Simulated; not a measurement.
# Mg: a listed cell, distorted in several ways, part 2 of 2

A set of self-consistent runs on Mg under further strains and shifts, swapped elements, distortions that keep the symmetry, other functionals, to map its energy surface near the listed cell.

DFT PBE, scalar-relativistic, plane waves, PAW. Earlier steps stand in the parts before.

### 9 A run with other settings

The input, input.yaml:

```yaml
crystal:
  lattice:
    - [3.1152077839, 0.0, 0.0]
    - [-1.5576038919, 2.6978490789, 0.0]
    - [0.0, 0.0, 5.2139251277]
  atoms:
    - { symbol: Mg, position: [0.3333333333, 0.6666666667, 0.2787889635] }
    - { symbol: Mg, position: [0.6666666667, 0.3333333333, 0.7212110365] }
basis:
  ecutwfc: 420
kpoints:
  mp_grid: { grid: [1, 1, 1] }
hamiltonian:
  xc: pbe
scf:
  occupations: { method: gaussian, width: 0.1 }
  max_iter: 100
output:
  forces: true
  eigenvalues: true
  stress: true
```

Started as:

```
dft run input.yaml --threads 1 --pin off --max-ram 1331MiB --backend cpu --events-out ev --progress --plain --runs-dir out
```

The log of the run (excerpt; [...] marks lines left out):

```text
Warning: RAYON_NUM_THREADS=1 ignored (pool sized by the plan → 1); use --threads N
[...]
Pseudopotentials: kind: paw
Pseudopotential: Mg, paw, valence charge 10, recommended cutoff 420 eV (normal), Mg.paw
Functional definition: PBE
[...]
Crystal: 2 atoms, lattice volume = 43.820 Å³
Basis set: ecut = 420 eV, 881 PW (Γ), exchange–correlation on 48×48×72 points (8 copies of the dense FFT grid, shifted against one another)
Bands: 14, of which v1, the nominal top of the filled ones, is band 10 counted from 1 (9 counted from 0)
Symmetry: 12 space group operations
Space group: P-3m1 (ITA 164), of the structure as read, at distance tolerance 3.5e-5 Å
k-points: 1
[...]
SCF iter   1: F=—  HF=-3854.014511 eV  |F-HF|=—  |Δ(HF+E_count)|=         —  Δρ=3.12e-2  dr2=8.31e-1  ethr=1.77e-3  ⟨swp⟩=6.0  Hψ=77  notcnv=0
[...]
SCF iter   9: F=-3853.863514 eV  HF=-3853.863514 eV  |F-HF|=4.54e-9  |Δ(HF+E_count)|=   5.66e-8  Δρ=4.26e-6  dr2=1.46e-8  ethr=5.00e-10  ⟨swp⟩=4.0  Hψ=71  notcnv=0
[...]
SCF converged after 9 iterations
Free energy (F): -3853.863514 eV
[...]
E sigma→0 (E₀):  -3853.816871 eV
Entropy (-TS):   -0.093286 eV (-46.643 meV/atom)
Fermi energy:    4.386241 eV
[...]
--- Forces (eV/Å), atoms counted from 1 ---
  atom   1  Mg    -0.00000000     0.00000000    -2.06773279
  atom   2  Mg     0.00000000    -0.00000000     2.06773279
[...]
--- Stress (GPa, compression-positive) ---
      -32.983279       0.000000       0.000000
        0.000000     -32.983279      -0.000000
        0.000000      -0.000000      30.329375
  P = ⅓ Tr σ = -11.8791 GPa (-118.791 kbar)
--- Band table (eV) ---
  k-point 0: bands = ["-70.0752", "-70.0696", "-36.8573", "-36.8573", "-36.8491", "-36.8491", "-36.7655", "-36.7186", "-1.2698", "4.3426", "4.4299", "17.2968", "17.2968", "17.5183"]
```

Wall time 1.1 s (1 thread of an x86-64 CPU, shared host); peak memory 0.27 GiB.

### 10 Can this result be trusted?

The run converged and reported no error. It gives a pressure of -12 GPa, far from the sound run.

Look at the input: kpoints.mp_grid.grid is [1, 1, 1]. One k-point can't sample the Brillouin zone of so small a cell.

To undo it: set kpoints.mp_grid.grid to [15, 15, 8].

```
    run     ending  energy change  pressure (GPa)  gap (eV)  force (eV/Å)  cycles   time
 step 8  converged              0             3.2      0.00          0.91       6   13 s
altered  converged  -3.21 eV/atom           -11.9      0.09          2.07       9  1.1 s
```

Changing the k-point mesh moves the energy by -3.21 eV/atom, and the pressure goes from 3.2 to -11.9 GPa, the mesh shows a spacing of 0.09 eV at the Fermi level, which on a coarse mesh need not be a gap and the largest force goes from 0.91 to 2.07 eV/Å. Sampling errors of the energy have no fixed sign. A gap read on a mesh depends on which points the mesh holds, and a coarse mesh shifts the density too.

### 11 Forces of step 8

Sizes of the forces (eV/Å): Mg1 0.91, Mg2 0.91.

### 12 Substitution of an element, cell strained: Mg → Be, first probe

Against the listed cell: Be takes all sites of Mg, and lengths are scaled by 0.809 as a first guess of the size; strain xx, yy, zz, yz, xz, xy = -0.3, -0.3, -0.3, +0.0, +0.0, +0.0 %.

The input, input.yaml:

```yaml
crystal:
  lattice:
    - [2.5858043034, 0.0, 0.0]
    - [-1.2929021517, 2.239372216, 0.0]
    - [0.0, 0.0, 4.1981158652]
  atoms:
    - { symbol: Be, position: [0.3333333333, 0.6666666667, 0.25] }
    - { symbol: Be, position: [0.6666666667, 0.3333333333, 0.75] }
basis:
  ecutwfc: 420
kpoints:
  mp_grid: { grid: [9, 9, 4] }
hamiltonian:
  xc: pbe
scf:
  occupations: { method: gaussian, width: 0.1 }
output:
  forces: true
  stress: true
  eigenvalues: true
```

Started as:

```
dft run input.yaml --threads 1 --pin off --max-ram 1331MiB --backend cpu --events-out ev --progress --plain --runs-dir out
```

The log of the run (excerpt; [...] marks lines left out):

```text
[...]
SCF converged after 6 iterations
Free energy (F): -184.568950 eV
[...]
E sigma→0 (E₀):  -184.567468 eV
Entropy (-TS):   -0.002965 eV (-1.482 meV/atom)
Fermi energy:    4.497258 eV
[...]
--- Forces (eV/Å), atoms counted from 1 ---
  atom   1  Be     0.00000000     0.00000000     0.00000000
  atom   2  Be     0.00000000    -0.00000000     0.00000000
[...]
--- Stress (GPa, compression-positive) ---
      -23.458743       0.000000       0.000000
        0.000000     -23.458743       0.000000
        0.000000       0.000000     -29.126615
  P = ⅓ Tr σ = -25.3480 GPa (-253.480 kbar)
--- Band table (eV; the first three rows and the last of 36) ---
  k-point 0: bands = ["-4.4075", "1.4018", "4.2122", "16.4351", "16.4351", "18.3547"]
[...]
```

It took 1.6 s on 1 thread of an x86-64 CPU, shared host; peak memory 0.27 GiB.

### 13 Substitution of an element, cell strained: Mg → Be

Edit input.yaml of step 12 so:

```diff
@@ -11,3 +11,3 @@
 kpoints:
-  mp_grid: { grid: [9, 9, 4] }
+  mp_grid: { grid: [18, 18, 10] }
 hamiltonian:
```

Started as:

```
dft run input.yaml --threads 1 --pin off --max-ram 1331MiB --backend cpu --events-out ev --progress --plain --runs-dir out
```

The log of the run (excerpt; [...] marks lines left out):

```text
Warning: RAYON_NUM_THREADS=1 ignored (pool sized by the plan → 1); use --threads N
[...]
[... 1 set-up line as earlier in the session ...]
Pseudopotential: Be, paw, valence charge 2, recommended cutoff 420 eV (normal), Be.paw
[... 1 set-up line as earlier in the session ...]
[...]
Crystal: 2 atoms, lattice volume = 24.310 Å³
Basis set: ecut = 420 eV, 465 PW (Γ), exchange–correlation on 36×36×60 points (8 copies of the dense FFT grid, shifted against one another)
Bands: 6, of which v1, the nominal top of the filled ones, is band 2 counted from 1 (1 counted from 0)
[... 1 set-up line as earlier in the session ...]
Space group: P63/mmc (ITA 194), of the structure as read, at distance tolerance 2.9e-5 Å
k-points: 222 of 3240
[...]
SCF iter   1: F=—  HF=-184.589114 eV  |F-HF|=—  |Δ(HF+E_count)|=         —  Δρ=1.61e-3  dr2=6.29e-4  ethr=1.77e-3  ⟨swp⟩=5.5  Hψ=11916  notcnv=0
[...]
SCF iter   6: F=-184.589119 eV  HF=-184.589119 eV  |F-HF|=1.14e-13  |Δ(HF+E_count)|=  4.37e-11  Δρ=2.10e-8  dr2=3.84e-14  ethr=2.31e-12  ⟨swp⟩=1.0  Hψ=3771  notcnv=0
[...]
SCF converged after 6 iterations
Free energy (F): -184.589119 eV
[...]
E sigma→0 (E₀):  -184.588448 eV
Entropy (-TS):   -0.001341 eV (-0.670 meV/atom)
Fermi energy:    4.790302 eV
[...]
--- Forces (eV/Å), atoms counted from 1 ---
  atom   1  Be     0.00000000     0.00000000     0.00000000
  atom   2  Be     0.00000000    -0.00000000     0.00000000
[...]
--- Stress (GPa, compression-positive) ---
      -24.612834       0.000000       0.000000
       -0.000000     -24.612834       0.000000
        0.000000       0.000000     -27.217697
  P = ⅓ Tr σ = -25.4811 GPa (-254.811 kbar)
--- Band table (eV; the first three rows and the last of 222) ---
  k-point 0: bands = ["-4.4076", "1.4012", "4.2124", "16.4355", "16.4355", "18.3553"]
[...]
```

It took 4.9 s on 1 thread of an x86-64 CPU, shared host; peak memory 0.33 GiB.

### 14 Results

The summary covers parts 1 to 2.

```
step                                                case  energy (meV/atom)  pressure (GPa)  largest force (eV/Å)  gap on the mesh (eV)
   3  substitution of an element, cell strained: Mg → Zn                n/a            -5.2                  0.00                  0.00
   4     another functional, on a distorted cell: PBEsol                n/a             2.9                  0.00                  0.00
   5                a distortion that keeps the symmetry               +0.0             0.8                  0.00                  0.00
   8                          a change within a subgroup              +73.7             3.2                  0.91                  0.00
  13  substitution of an element, cell strained: Mg → Be                n/a           -25.5                  0.00                  0.00
```

Energies are counted from step 5, with the smearing taken to zero. Other atoms or functionals have another zero of energy (n/a). A gap of 0.00 means none on the mesh at this level.

**Reading.** Among the distorted cells of the listed formula and level the largest force, 0.91 eV/Å, comes in step 8, shared by 2 atoms. The distorted cells of the listed formula and level show no gap on the mesh.
